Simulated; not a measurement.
A first try at a scan of one input key of YAl2Ge2, space group P-3m1, using the program, Python API.

`run_edit.py`
```python
# -*- coding: utf-8 -*-
import dft as az


def main():
    cell = (
        az.Lattice.from_parameters(4.205, 4.205, 6.699, alpha=90.0, beta=90.0, gamma=120.0)
        .atom("Y", (0.0, 0.0, 0.0))
        .atom("Al", (1 / 3, 2 / 3, 0.642))
        .atom("Al", (2 / 3, 1 / 3, 0.358))
        .atom("Ge", (1 / 3, 2 / 3, 0.2573))
        .atom("Ge", (2 / 3, 1 / 3, 0.7427))
    )

    calculation = cell.calculation()
    calculation = calculation.kpoints(spacing=0.32)
    calculation = calculation.pseudopotentials("paw")
    calculation = calculation.occupations("cold", width=0.1)
    calculation = calculation.basis(17 * az.Ha)
    calculation = calculation.functional(az.Functional.PBESOL)
    calculation = calculation.band_table()
    typed = calculation.input()
    rows = []
    for value in [4, 6, 9]:
        edited = typed.set(az.key.basis.ecutrho_ratio, value)
        data = az.Session.from_dict(edited).plan().execute().report
        rows.append((value, data["total_energy"], data["n_iterations"], len(data["eigenvalues_ev"][0]) if "eigenvalues_ev" in data else 0))
    lines = [",".join(["density ratio", "F eV", "iterations", "bands listed"])] + [",".join(f"{v:.4f}" if isinstance(v, float) else str(v) for v in row) for row in rows]
    print("\n".join(lines))
    with open("edit.csv", "w") as handle:
        handle.write("\n".join(lines) + "\n")


if __name__ == "__main__":
    main()
```

```console
$ python run_edit.py
Traceback (most recent call last):
  File "run_edit.py", line 35, in <module>
    main()
    ~~~~^^
  File "run_edit.py", line 27, in main
    rows.append((value, data["total_energy"], data["n_iterations"], len(data["eigenvalues_ev"][0]) if "eigenvalues_ev" in data else 0))
                        ~~~~^^^^^^^^^^^^^^^^
KeyError: 'total_energy'
$ echo $?
1
```

Find the fault and give the corrected script.

The fault: the report has no such key (the free energy stands under free_energy_ev). Mended:

`run_edit.py`:
```python
# -*- coding: utf-8 -*-
import dft as az


def main():
    cell = (
        az.Lattice.from_parameters(4.205, 4.205, 6.699, alpha=90.0, beta=90.0, gamma=120.0)
        .atom("Y", (0.0, 0.0, 0.0))
        .atom("Al", (1 / 3, 2 / 3, 0.642))
        .atom("Al", (2 / 3, 1 / 3, 0.358))
        .atom("Ge", (1 / 3, 2 / 3, 0.2573))
        .atom("Ge", (2 / 3, 1 / 3, 0.7427))
    )

    calculation = cell.calculation()
    calculation = calculation.kpoints(spacing=0.32)
    calculation = calculation.pseudopotentials("paw")
    calculation = calculation.occupations("cold", width=0.1)
    calculation = calculation.basis(17 * az.Ha)
    calculation = calculation.functional(az.Functional.PBESOL)
    calculation = calculation.band_table()
    typed = calculation.input()
    rows = []
    for value in [4, 6, 9]:
        edited = typed.set(az.key.basis.ecutrho_ratio, value)
        data = az.Session.from_dict(edited).plan().execute().report
        rows.append((value, data["free_energy_ev"], data["n_iterations"], len(data["eigenvalues_ev"][0]) if "eigenvalues_ev" in data else 0))
    lines = [",".join(["density ratio", "F eV", "iterations", "bands listed"])] + [",".join(f"{v:.4f}" if isinstance(v, float) else str(v) for v in row) for row in rows]
    print("\n".join(lines))
    with open("edit.csv", "w") as handle:
        handle.write("\n".join(lines) + "\n")


if __name__ == "__main__":
    main()
```

The mended script runs so:

```console
$ python run_edit.py
density ratio,F eV,iterations,bands listed
4,-13353.4381,6,28
6,-13353.4381,6,28
9,-13353.4381,6,28
```

Notes:
- Absolute energies stand on the zero of these potentials, so only differences at equal settings mean something. A total without «per atom» is that of the whole cell that was run.
- The mesh is modest for a metal, so energies can be off by several to tens of meV an atom and pressures by half a GPa or more; differences at equal mesh fare better.
- The structure is a deposited one; some such entries were measured under pressure or heat, so a shift against it needn't be the functional's error alone.
- Hardware and time: 15 s on 1 thread of Arm Neoverse V1, on a shared host, peak memory 0.41 GiB.
